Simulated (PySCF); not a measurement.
# SrCd: changing the method, part 2 of 3

PySCF 2.14.0; each run moves one setting of the base script, with the edits that it forces. The steps go on from the part before.

## Step 5: Geometry optimisation

Run 3 changes step after the SCF: none → optimize.

input.py

```python
from pyscf import gto, dft
from pyscf.geomopt.geometric_solver import optimize

mol = gto.M(
    atom='Sr 0 0 0; Cd 0 0 3.11',
    basis='crenbl',
    ecp={'Sr': 'crenbl', 'Cd': 'crenbl'},
    charge=0,
    spin=0,
    verbose=4,
)
mf = dft.RKS(mol, xc='mn15')
mf.kernel()
g = mf.nuc_grad_method()
g.grid_response = True
mol_eq = optimize(g.as_scanner(), maxsteps=30)
print('optimised geometry (angstrom)')
print(mol_eq.tostring('raw'))
print('orbital energies (hartree):', mf.mo_energy[..., max(0, mol.nelec[1]-3):mol.nelec[0]+3].round(4))
```

On the command line:

```bash
$ OMP_NUM_THREADS=1 python input.py
```

Log:

```text
[lines on the frontier levels of each cycle are left out]
[... 51 set-up lines left out, the same as in an earlier log ...]
init E= -159.358107687224
cycle= 1 E= -195.574345402462  delta_E= -36.2  |g|= 3.53  |ddm|= 12.8

cycle= 2 E= -160.116596016382  delta_E= 35.5  |g|= 7.01  |ddm|= 36.4
cycle= 3 E= -195.426046070926  delta_E= -35.3  |g|= 2.78  |ddm|=   37
cycle= 4 E= -196.280688783537  delta_E= -0.855  |g|= 1.54  |ddm|= 3.18
cycle= 5 E= -196.983022432967  delta_E= -0.702  |g|= 0.261  |ddm|= 5.18
cycle= 6 E= -197.025404424341  delta_E= -0.0424  |g|= 0.0913  |ddm|= 1.82
cycle= 7 E= -197.033701361319  delta_E= -0.0083  |g|= 0.0186  |ddm|= 0.567
cycle= 8 E= -197.033994030893  delta_E= -0.000293  |g|= 0.00312  |ddm|= 0.137
cycle= 9 E= -197.033999340144  delta_E= -5.31e-06  |g|= 0.00077  |ddm|= 0.0265
cycle= 10 E= -197.034000024275  delta_E= -6.84e-07  |g|= 0.000241  |ddm|= 0.00938
cycle= 11 E= -197.034000109553  delta_E= -8.53e-08  |g|= 5.25e-05  |ddm|= 0.00352
cycle= 12 E= -197.034000113224  delta_E= -3.67e-09  |g|= 1.27e-05  |ddm|= 0.000813
cycle= 13 E= -197.034000113444  delta_E= -2.2e-10  |g|= 1.76e-06  |ddm|= 0.000224
Extra cycle  E= -197.03400011345  delta_E= -5.17e-12  |g|= 7.35e-07  |ddm|= 3.05e-05
converged SCF energy = -197.03400011345
Create scanner for <class 'pyscf.grad.rks.Gradients'>
Create scanner for <class 'pyscf.dft.rks.RKS'>
input.py

Current date and time:

#|     Arguments passed to driver run_optimizer():      |#
logIni                    <dir>
maxiter                   30
----------------------------------------------------------
Custom engine selected.
Bonds will be generated from interatomic distances less than 1.20 times sum of covalent radii
6 internal coordinates being used (instead of 6 Cartesians)
Internal coordinate system (atoms numbered from 1):
Distance 1-2
Translation-X 1-2
Translation-Y 1-2
Translation-Z 1-2
Rotation-A 1-2
Rotation-B 1-2
Rotation-C 1-2
> ===== Optimization Info: ====
> Job type: Energy minimization
> Maximum number of optimization cycles: 30
> Initial / maximum trust radius (Angstrom): 0.100 / 0.300
> Convergence Criteria:
> Will converge when all 5 criteria are reached:
>  |Delta-E| < 1.00e-06
>  RMS-Grad  < 3.00e-04
>  Max-Grad  < 4.50e-04
>  RMS-Disp  < 1.20e-03
>  Max-Disp  < 1.80e-03
> === End Optimization Info ===

Geometry optimization cycle 1
Cartesian coordinates (Angstrom)
 Atom        New coordinates             dX        dY        dZ
  Sr   0.000000   0.000000   0.000000    0.000000  0.000000  0.000000
  Cd   0.000000   0.000000   3.110000    0.000000  0.000000  0.000000

WARN: Mole.unit (angstrom) is changed to Bohr

New geometry
   1 Sr     0.000000000000   0.000000000000   0.000000000000 AA    0.000000000000   0.000000000000   0.000000000000 Bohr
   2 Cd     0.000000000000   0.000000000000   3.110000000000 AA    0.000000000000   0.000000000000   5.877048247397 Bohr

******** <class 'pyscf.scf.hf.RKS_Scanner'> ********
method = RKS_Scanner
initial guess = minao
damping factor = 0
level_shift factor = 0
DIIS = <class 'pyscf.scf.diis.CDIIS'>
diis_start_cycle = 1
diis_space = 8
diis_damp = 0
SCF conv_tol = 1e-09
SCF conv_tol_grad = None
SCF max_cycles = 50
direct_scf = True
direct_scf_tol = 1e-13
XC library pyscf.dft.libxc version 7.0.0
    S. Lehtola, C. Steigemann, M. J.T. Oliveira, and M. A.L. Marques.,  SoftwareX 7, 1–5 (2018)
XC functionals = mn15
    H. S. Yu, X. He, S. L. Li, and D. G. Truhlar.,  Chem. Sci. 7, 5032-5051 (2016)
    H. S. Yu, X. He, S. L. Li, and D. G. Truhlar.,  Chem. Sci. 7, 5032-5051 (2016)
radial grids:
    Treutler-Ahlrichs [JCP 102, 346 (1995); DOI:10.1063/1.469408] (M4) radial grids

becke partition: Becke, JCP 88, 2547 (1988); DOI:10.1063/1.454033
pruning grids: <function nwchem_prune>
grids dens level: 3
symmetrized grids: False
atomic radii adjust function: <function treutler_atomic_radii_adjust>
small_rho_cutoff = 0
Set gradient conv threshold to 3.16228e-05
tot grids = 44304
init E= -197.03400011345
cycle= 1 E= -197.03400011345  delta_E= -6.54e-13  |g|= 5.51e-07  |ddm|= 1.13e-05
Extra cycle  E= -197.03400011345  delta_E= 8.53e-14  |g|= 5.7e-07  |ddm|= 4.59e-06
converged SCF energy = -197.03400011345

******** <class 'pyscf.grad.rhf.Gradients_Scanner'> for <class 'pyscf.scf.hf.RKS_Scanner'> ********
unit = Eh/Bohr
grid_response = True
--------------- RKS_Scanner gradients ---------------
         x                y                z
0 Sr     0.0000000000     0.0000000000     0.0273317898
1 Cd    -0.0000000000    -0.0000000000    -0.0273317898
----------------------------------------------
cycle 1: E = -197.034000113  dE = -197.034  norm(grad) = 0.038653
Step    0 : Gradient = 2.733e-02/2.733e-02 (rms/max) Energy = -197.0340001135
Hessian Eigenvalues: 3.13762e-02 5.00000e-02 5.00000e-02 ... 5.00000e-02 5.00000e-02 5.00000e-02

Geometry optimization cycle 2
Cartesian coordinates (Angstrom)
 Atom        New coordinates             dX        dY        dZ
  Sr  -0.000000  -0.000000  -0.100000   -0.000000 -0.000000 -0.100000
  Cd   0.000000   0.000000   3.210000    0.000000  0.000000  0.100000
New geometry
   1 Sr    -0.000000000000  -0.000000000000  -0.100000000003 AA   -0.000000000000  -0.000000000000  -0.188972612462 Bohr
   2 Cd     0.000000000000   0.000000000000   3.210000000003 AA    0.000000000000   0.000000000000   6.066020859860 Bohr

******** <class 'pyscf.scf.hf.RKS_Scanner'> ********
method = RKS_Scanner
initial guess = minao
damping factor = 0
level_shift factor = 0
DIIS = <class 'pyscf.scf.diis.CDIIS'>
diis_start_cycle = 1
diis_space = 8
diis_damp = 0
SCF conv_tol = 1e-09
SCF conv_tol_grad = None
SCF max_cycles = 50
direct_scf = True
direct_scf_tol = 1e-13
XC library pyscf.dft.libxc version 7.0.0
    S. Lehtola, C. Steigemann, M. J.T. Oliveira, and M. A.L. Marques.,  SoftwareX 7, 1–5 (2018)
XC functionals = mn15
    H. S. Yu, X. He, S. L. Li, and D. G. Truhlar.,  Chem. Sci. 7, 5032-5051 (2016)
    H. S. Yu, X. He, S. L. Li, and D. G. Truhlar.,  Chem. Sci. 7, 5032-5051 (2016)
radial grids:
    Treutler-Ahlrichs [JCP 102, 346 (1995); DOI:10.1063/1.469408] (M4) radial grids

becke partition: Becke, JCP 88, 2547 (1988); DOI:10.1063/1.454033
pruning grids: <function nwchem_prune>
grids dens level: 3
symmetrized grids: False
atomic radii adjust function: <function treutler_atomic_radii_adjust>
small_rho_cutoff = 0
Set gradient conv threshold to 3.16228e-05
tot grids = 44304
init E= -197.05174513597
cycle= 1 E= -197.041896999261  delta_E= 0.00985  |g|= 0.0143  |ddm|= 0.233
cycle= 2 E= -197.041934429087  delta_E= -3.74e-05  |g|= 0.02  |ddm|= 0.112
cycle= 3 E= -197.042003786974  delta_E= -6.94e-05  |g|= 0.00191  |ddm|= 0.0288
cycle= 4 E= -197.042006620243  delta_E= -2.83e-06  |g|= 0.000429  |ddm|= 0.0123
cycle= 5 E= -197.042006928817  delta_E= -3.09e-07  |g|= 0.000175  |ddm|= 0.00637
cycle= 6 E= -197.042006971836  delta_E= -4.3e-08  |g|= 5.02e-05  |ddm|= 0.00189
cycle= 7 E= -197.042006974805  delta_E= -2.97e-09  |g|= 1.15e-05  |ddm|= 0.000802
cycle= 8 E= -197.042006974946  delta_E= -1.41e-10  |g|= 2.37e-06  |ddm|= 0.000191
Extra cycle  E= -197.042006974952  delta_E= -6e-12  |g|= 1.18e-06  |ddm|= 3.87e-05
converged SCF energy = -197.042006974952

******** <class 'pyscf.grad.rhf.Gradients_Scanner'> for <class 'pyscf.scf.hf.RKS_Scanner'> ********
unit = Eh/Bohr
grid_response = True
--------------- RKS_Scanner gradients ---------------
         x                y                z
0 Sr     0.0000000000    -0.0000000000     0.0159499760
1 Cd    -0.0000000000     0.0000000000    -0.0159499760
----------------------------------------------
cycle 2: E = -197.042006975  dE = -0.00800686  norm(grad) = 0.0225567
Step    1 : Displace = 1.000e-01/1.000e-01 (rms/max) Trust = 1.000e-01 (=) Grad = 1.595e-02/1.595e-02 (rms/max) E (change) = -197.0420069750 (-8.007e-03) Quality = 0.990
Hessian Eigenvalues: 3.01150e-02 5.00000e-02 5.00000e-02 ... 5.00000e-02 5.00000e-02 5.00000e-02

Geometry optimization cycle 3
Cartesian coordinates (Angstrom)
 Atom        New coordinates             dX        dY        dZ
  Sr   0.000000   0.000000  -0.240136    0.000000  0.000000 -0.140136
  Cd  -0.000000  -0.000000   3.350136   -0.000000 -0.000000  0.140136
New geometry
   1 Sr     0.000000000000   0.000000000000  -0.240135626954 AA    0.000000000000   0.000000000000  -0.453790567694 Bohr
   2 Cd    -0.000000000000  -0.000000000000   3.350135626954 AA   -0.000000000000  -0.000000000000   6.330838815091 Bohr

******** <class 'pyscf.scf.hf.RKS_Scanner'> ********
method = RKS_Scanner
initial guess = minao
damping factor = 0
level_shift factor = 0
DIIS = <class 'pyscf.scf.diis.CDIIS'>
diis_start_cycle = 1
diis_space = 8
diis_damp = 0
SCF conv_tol = 1e-09
SCF conv_tol_grad = None
SCF max_cycles = 50
direct_scf = True
direct_scf_tol = 1e-13
XC library pyscf.dft.libxc version 7.0.0
    S. Lehtola, C. Steigemann, M. J.T. Oliveira, and M. A.L. Marques.,  SoftwareX 7, 1–5 (2018)
XC functionals = mn15
    H. S. Yu, X. He, S. L. Li, and D. G. Truhlar.,  Chem. Sci. 7, 5032-5051 (2016)
    H. S. Yu, X. He, S. L. Li, and D. G. Truhlar.,  Chem. Sci. 7, 5032-5051 (2016)
radial grids:
    Treutler-Ahlrichs [JCP 102, 346 (1995); DOI:10.1063/1.469408] (M4) radial grids

becke partition: Becke, JCP 88, 2547 (1988); DOI:10.1063/1.454033
pruning grids: <function nwchem_prune>
grids dens level: 3
symmetrized grids: False
atomic radii adjust function: <function treutler_atomic_radii_adjust>
small_rho_cutoff = 0
Set gradient conv threshold to 3.16228e-05
tot grids = 44304
init E= -197.057744234085
cycle= 1 E= -197.047726296625  delta_E= 0.01  |g|= 0.0129  |ddm|= 0.239
cycle= 2 E= -197.047769324544  delta_E= -4.3e-05  |g|= 0.0174  |ddm|= 0.102
cycle= 3 E= -197.04781922712  delta_E= -4.99e-05  |g|= 0.00174  |ddm|= 0.0233
cycle= 4 E= -197.04782174041  delta_E= -2.51e-06  |g|= 0.000477  |ddm|= 0.0116
cycle= 5 E= -197.047822135908  delta_E= -3.95e-07  |g|= 0.000172  |ddm|= 0.00678
[... 201 lines left out ...]
Step    5 : Displace = 6.495e-02/6.495e-02 (rms/max) Trust = 3.000e-01 (+) Grad = 4.674e-04/4.674e-04 (rms/max) E (change) = -197.0508704971 (-2.090e-04) Quality = 1.289
Hessian Eigenvalues: 3.47463e-03 5.00000e-02 5.00000e-02 ... 5.00000e-02 5.00000e-02 5.00000e-02

Geometry optimization cycle 7
Cartesian coordinates (Angstrom)
 Atom        New coordinates             dX        dY        dZ
  Sr   0.000000   0.000000  -0.544802    0.000000  0.000000 -0.035594
  Cd  -0.000000  -0.000000   3.654802   -0.000000 -0.000000  0.035594
New geometry
   1 Sr     0.000000000000   0.000000000000  -0.544801538816 AA    0.000000000000   0.000000000000  -1.029525700604 Bohr
   2 Cd    -0.000000000000  -0.000000000000   3.654801538817 AA   -0.000000000000  -0.000000000000   6.906573948003 Bohr

******** <class 'pyscf.scf.hf.RKS_Scanner'> ********
method = RKS_Scanner
initial guess = minao
damping factor = 0
level_shift factor = 0
DIIS = <class 'pyscf.scf.diis.CDIIS'>
diis_start_cycle = 1
diis_space = 8
diis_damp = 0
SCF conv_tol = 1e-09
SCF conv_tol_grad = None
SCF max_cycles = 50
direct_scf = True
direct_scf_tol = 1e-13
XC library pyscf.dft.libxc version 7.0.0
    S. Lehtola, C. Steigemann, M. J.T. Oliveira, and M. A.L. Marques.,  SoftwareX 7, 1–5 (2018)
XC functionals = mn15
    H. S. Yu, X. He, S. L. Li, and D. G. Truhlar.,  Chem. Sci. 7, 5032-5051 (2016)
    H. S. Yu, X. He, S. L. Li, and D. G. Truhlar.,  Chem. Sci. 7, 5032-5051 (2016)
radial grids:
    Treutler-Ahlrichs [JCP 102, 346 (1995); DOI:10.1063/1.469408] (M4) radial grids

becke partition: Becke, JCP 88, 2547 (1988); DOI:10.1063/1.454033
pruning grids: <function nwchem_prune>
grids dens level: 3
symmetrized grids: False
atomic radii adjust function: <function treutler_atomic_radii_adjust>
small_rho_cutoff = 0
Set gradient conv threshold to 3.16228e-05
tot grids = 44304
init E= -197.051150837956
cycle= 1 E= -197.050904270351  delta_E= 0.000247  |g|= 0.00106  |ddm|= 0.035
cycle= 2 E= -197.05090499514  delta_E= -7.25e-07  |g|= 0.000958  |ddm|= 0.0088
cycle= 3 E= -197.050905183896  delta_E= -1.89e-07  |g|= 0.000251  |ddm|= 0.00154
cycle= 4 E= -197.050905205256  delta_E= -2.14e-08  |g|= 6.81e-05  |ddm|= 0.000967
cycle= 5 E= -197.050905210492  delta_E= -5.24e-09  |g|= 2.71e-05  |ddm|= 0.000686
cycle= 6 E= -197.050905210915  delta_E= -4.23e-10  |g|= 4.7e-06  |ddm|= 0.00021
Extra cycle  E= -197.050905210933  delta_E= -1.78e-11  |g|= 3.61e-06  |ddm|= 5.18e-05
converged SCF energy = -197.050905210933

******** <class 'pyscf.grad.rhf.Gradients_Scanner'> for <class 'pyscf.scf.hf.RKS_Scanner'> ********
unit = Eh/Bohr
grid_response = True
--------------- RKS_Scanner gradients ---------------
         x                y                z
0 Sr     0.0000000000    -0.0000000000     0.0001093418
1 Cd    -0.0000000000     0.0000000000    -0.0001093418
----------------------------------------------
cycle 7: E = -197.050905211  dE = -3.47138e-05  norm(grad) = 0.000154633
Step    6 : Displace = 3.559e-02/3.559e-02 (rms/max) Trust = 3.000e-01 (=) Grad = 1.093e-04/1.093e-04 (rms/max) E (change) = -197.0509052109 (-3.471e-05) Quality = 1.104
Hessian Eigenvalues: 2.66184e-03 5.00000e-02 5.00000e-02 ... 5.00000e-02 5.00000e-02 5.00000e-02

Geometry optimization cycle 8
Cartesian coordinates (Angstrom)
 Atom        New coordinates             dX        dY        dZ
  Sr   0.000000   0.000000  -0.555670   -0.000000  0.000000 -0.010869
  Cd  -0.000000  -0.000000   3.665670    0.000000 -0.000000  0.010869
New geometry
   1 Sr     0.000000000000   0.000000000000  -0.555670164127 AA    0.000000000000   0.000000000000  -1.050064425792 Bohr
   2 Cd    -0.000000000000  -0.000000000000   3.665670164128 AA   -0.000000000000  -0.000000000000   6.927112673192 Bohr

******** <class 'pyscf.scf.hf.RKS_Scanner'> ********
method = RKS_Scanner
initial guess = minao
damping factor = 0
level_shift factor = 0
DIIS = <class 'pyscf.scf.diis.CDIIS'>
diis_start_cycle = 1
diis_space = 8
diis_damp = 0
SCF conv_tol = 1e-09
SCF conv_tol_grad = None
SCF max_cycles = 50
direct_scf = True
direct_scf_tol = 1e-13
XC library pyscf.dft.libxc version 7.0.0
    S. Lehtola, C. Steigemann, M. J.T. Oliveira, and M. A.L. Marques.,  SoftwareX 7, 1–5 (2018)
XC functionals = mn15
    H. S. Yu, X. He, S. L. Li, and D. G. Truhlar.,  Chem. Sci. 7, 5032-5051 (2016)
    H. S. Yu, X. He, S. L. Li, and D. G. Truhlar.,  Chem. Sci. 7, 5032-5051 (2016)
radial grids:
    Treutler-Ahlrichs [JCP 102, 346 (1995); DOI:10.1063/1.469408] (M4) radial grids

becke partition: Becke, JCP 88, 2547 (1988); DOI:10.1063/1.454033
pruning grids: <function nwchem_prune>
grids dens level: 3
symmetrized grids: False
atomic radii adjust function: <function treutler_atomic_radii_adjust>
small_rho_cutoff = 0
Set gradient conv threshold to 3.16228e-05
tot grids = 44304
init E= -197.050948149831
cycle= 1 E= -197.050906583885  delta_E= 4.16e-05  |g|= 0.000305  |ddm|= 0.0104
cycle= 2 E= -197.050906646196  delta_E= -6.23e-08  |g|= 0.000257  |ddm|= 0.00254
cycle= 3 E= -197.050906661425  delta_E= -1.52e-08  |g|= 7.6e-05  |ddm|= 0.000459
cycle= 4 E= -197.05090666314  delta_E= -1.71e-09  |g|= 2.06e-05  |ddm|= 0.000272
cycle= 5 E= -197.050906663581  delta_E= -4.41e-10  |g|= 8.11e-06  |ddm|= 0.000198
Extra cycle  E= -197.050906663605  delta_E= -2.37e-11  |g|= 9.69e-06  |ddm|= 5.22e-05
converged SCF energy = -197.050906663605

******** <class 'pyscf.grad.rhf.Gradients_Scanner'> for <class 'pyscf.scf.hf.RKS_Scanner'> ********
unit = Eh/Bohr
grid_response = True
--------------- RKS_Scanner gradients ---------------
         x                y                z
0 Sr     0.0000000000     0.0000000000     0.0000124385
1 Cd    -0.0000000000    -0.0000000000    -0.0000124385
----------------------------------------------
cycle 8: E = -197.050906664  dE = -1.45267e-06  norm(grad) = 1.75907e-05
Step    7 : Displace = 1.087e-02/1.087e-02 (rms/max) Trust = 3.000e-01 (=) Grad = 1.244e-05/1.244e-05 (rms/max) E (change) = -197.0509066636 (-1.453e-06) Quality = 0.647
Hessian Eigenvalues: 2.35904e-03 5.00000e-02 5.00000e-02 ... 5.00000e-02 5.00000e-02 5.00000e-02

Geometry optimization cycle 9
Cartesian coordinates (Angstrom)
 Atom        New coordinates             dX        dY        dZ
  Sr  -0.000000   0.000000  -0.557065   -0.000000 -0.000000 -0.001395
  Cd   0.000000  -0.000000   3.667065    0.000000  0.000000  0.001395
New geometry
   1 Sr    -0.000000000000   0.000000000000  -0.557065261722 AA   -0.000000000000   0.000000000000  -1.052700778163 Bohr
   2 Cd     0.000000000000  -0.000000000000   3.667065261723 AA    0.000000000000  -0.000000000000   6.929749025563 Bohr

******** <class 'pyscf.scf.hf.RKS_Scanner'> ********
method = RKS_Scanner
initial guess = minao
damping factor = 0
level_shift factor = 0
DIIS = <class 'pyscf.scf.diis.CDIIS'>
diis_start_cycle = 1
diis_space = 8
diis_damp = 0
SCF conv_tol = 1e-09
SCF conv_tol_grad = None
SCF max_cycles = 50
direct_scf = True
direct_scf_tol = 1e-13
XC library pyscf.dft.libxc version 7.0.0
    S. Lehtola, C. Steigemann, M. J.T. Oliveira, and M. A.L. Marques.,  SoftwareX 7, 1–5 (2018)
XC functionals = mn15
    H. S. Yu, X. He, S. L. Li, and D. G. Truhlar.,  Chem. Sci. 7, 5032-5051 (2016)
    H. S. Yu, X. He, S. L. Li, and D. G. Truhlar.,  Chem. Sci. 7, 5032-5051 (2016)
radial grids:
    Treutler-Ahlrichs [JCP 102, 346 (1995); DOI:10.1063/1.469408] (M4) radial grids

becke partition: Becke, JCP 88, 2547 (1988); DOI:10.1063/1.454033
pruning grids: <function nwchem_prune>
grids dens level: 3
symmetrized grids: False
atomic radii adjust function: <function treutler_atomic_radii_adjust>
small_rho_cutoff = 0
Set gradient conv threshold to 3.16228e-05
tot grids = 44304
init E= -197.05091053295
cycle= 1 E= -197.050906574265  delta_E= 3.96e-06  |g|= 4.32e-05  |ddm|= 0.00133
cycle= 2 E= -197.050906575247  delta_E= -9.82e-10  |g|= 4.55e-05  |ddm|= 0.000335
cycle= 3 E= -197.05090657559  delta_E= -3.42e-10  |g|= 7.55e-06  |ddm|= 5.75e-05
Extra cycle  E= -197.050906575624  delta_E= -3.4e-11  |g|= 5.08e-06  |ddm|= 4.73e-05
converged SCF energy = -197.050906575624

******** <class 'pyscf.grad.rhf.Gradients_Scanner'> for <class 'pyscf.scf.hf.RKS_Scanner'> ********
unit = Eh/Bohr
grid_response = True
--------------- RKS_Scanner gradients ---------------
         x                y                z
0 Sr    -0.0000000000    -0.0000000000     0.0000003809
1 Cd     0.0000000000     0.0000000000    -0.0000003809
----------------------------------------------
cycle 9: E = -197.050906576  dE = 8.79812e-08  norm(grad) = 5.38607e-07
Step    8 : Displace = 1.395e-03/1.395e-03 (rms/max) Trust = 3.000e-01 (=) Grad = 3.809e-07/3.809e-07 (rms/max) E (change) = -197.0509065756 (+8.798e-08) Quality = -2.683
Not rejecting step - energy change meets convergence criteria
Hessian Eigenvalues: 2.28681e-03 5.00000e-02 5.00000e-02 ... 5.00000e-02 5.00000e-02 5.00000e-02

Geometry optimization cycle 10
Cartesian coordinates (Angstrom)
 Atom        New coordinates             dX        dY        dZ
  Sr  -0.000000   0.000000  -0.557109    0.000000  0.000000 -0.000044
  Cd   0.000000  -0.000000   3.667109   -0.000000 -0.000000  0.000044
New geometry
   1 Sr    -0.000000000000   0.000000000000  -0.557109327229 AA   -0.000000000000   0.000000000000  -1.052784049903 Bohr
   2 Cd     0.000000000000  -0.000000000000   3.667109327231 AA    0.000000000000  -0.000000000000   6.929832297304 Bohr

******** <class 'pyscf.scf.hf.RKS_Scanner'> ********
method = RKS_Scanner
initial guess = minao
damping factor = 0
level_shift factor = 0
DIIS = <class 'pyscf.scf.diis.CDIIS'>
diis_start_cycle = 1
diis_space = 8
diis_damp = 0
SCF conv_tol = 1e-09
SCF conv_tol_grad = None
SCF max_cycles = 50
direct_scf = True
direct_scf_tol = 1e-13
XC library pyscf.dft.libxc version 7.0.0
    S. Lehtola, C. Steigemann, M. J.T. Oliveira, and M. A.L. Marques.,  SoftwareX 7, 1–5 (2018)
XC functionals = mn15
    H. S. Yu, X. He, S. L. Li, and D. G. Truhlar.,  Chem. Sci. 7, 5032-5051 (2016)
    H. S. Yu, X. He, S. L. Li, and D. G. Truhlar.,  Chem. Sci. 7, 5032-5051 (2016)
radial grids:
    Treutler-Ahlrichs [JCP 102, 346 (1995); DOI:10.1063/1.469408] (M4) radial grids

becke partition: Becke, JCP 88, 2547 (1988); DOI:10.1063/1.454033
pruning grids: <function nwchem_prune>
grids dens level: 3
symmetrized grids: False
atomic radii adjust function: <function treutler_atomic_radii_adjust>
small_rho_cutoff = 0
Set gradient conv threshold to 3.16228e-05
tot grids = 44304
init E= -197.050906691069
cycle= 1 E= -197.05090657186  delta_E= 1.19e-07  |g|= 5.48e-06  |ddm|= 4.65e-05
cycle= 2 E= -197.050906571861  delta_E= -9.66e-13  |g|= 6.92e-06  |ddm|= 1.93e-05
Extra cycle  E= -197.050906571859  delta_E= 1.88e-12  |g|= 8.53e-06  |ddm|= 1.32e-05
converged SCF energy = -197.050906571859

******** <class 'pyscf.grad.rhf.Gradients_Scanner'> for <class 'pyscf.scf.hf.RKS_Scanner'> ********
unit = Eh/Bohr
grid_response = True
--------------- RKS_Scanner gradients ---------------
         x                y                z
0 Sr    -0.0000000000     0.0000000000     0.0000000316
1 Cd     0.0000000000    -0.0000000000    -0.0000000316
----------------------------------------------
cycle 10: E = -197.050906572  dE = 3.76426e-09  norm(grad) = 4.46604e-08
Step    9 : Displace = 4.407e-05/4.407e-05 (rms/max) Trust = 6.975e-04 (-) Grad = 3.158e-08/3.158e-08 (rms/max) E (change) = -197.0509065719 (+3.764e-09) Quality = -118.693
Hessian Eigenvalues: 2.28681e-03 5.00000e-02 5.00000e-02 ... 5.00000e-02 5.00000e-02 5.00000e-02
Converged! =D

    #| If this code has benefited your research, please support us by citing: |#
    #| Wang, L.-P.; Song, C.C. (2016) "Geometry optimization made simple with |#
    #| translation and rotation coordinates", J. Chem, Phys. 144, 214108.     |#
    #|                                     |#
optimised geometry (angstrom)
Sr         -0.00000000        0.00000000       -0.55710933
Cd          0.00000000       -0.00000000        3.66710933
orbital energies (hartree): [-0.5479 -0.2961 -0.1575 -0.044  -0.044  -0.0271]
```

It took 35 s on 1 thread of Arm Neoverse V2, shared host.

Outcome: at the starting geometry E(SCF) = -197.034000 Eh (no change), 13 cycles, optimised bond 4.224 Å in 10 steps (a long, weak bond or none); the optimisation lowers the energy by 0.460 eV.

The steps of the relaxation:

```tsv
step	energy from step 1 (hartree)
1	0.000000
2	-0.008007
3	-0.013822
4	-0.015879
5	-0.016661
6	-0.016870
7	-0.016905
8	-0.016907
9	-0.016906
10	-0.016906
```

The bond:

```tsv
bond	before (Å)	after (Å)	change (Å)
Sr1–Cd2	3.110	4.224	+1.114
```

(Part 2 of 3 ends here.)
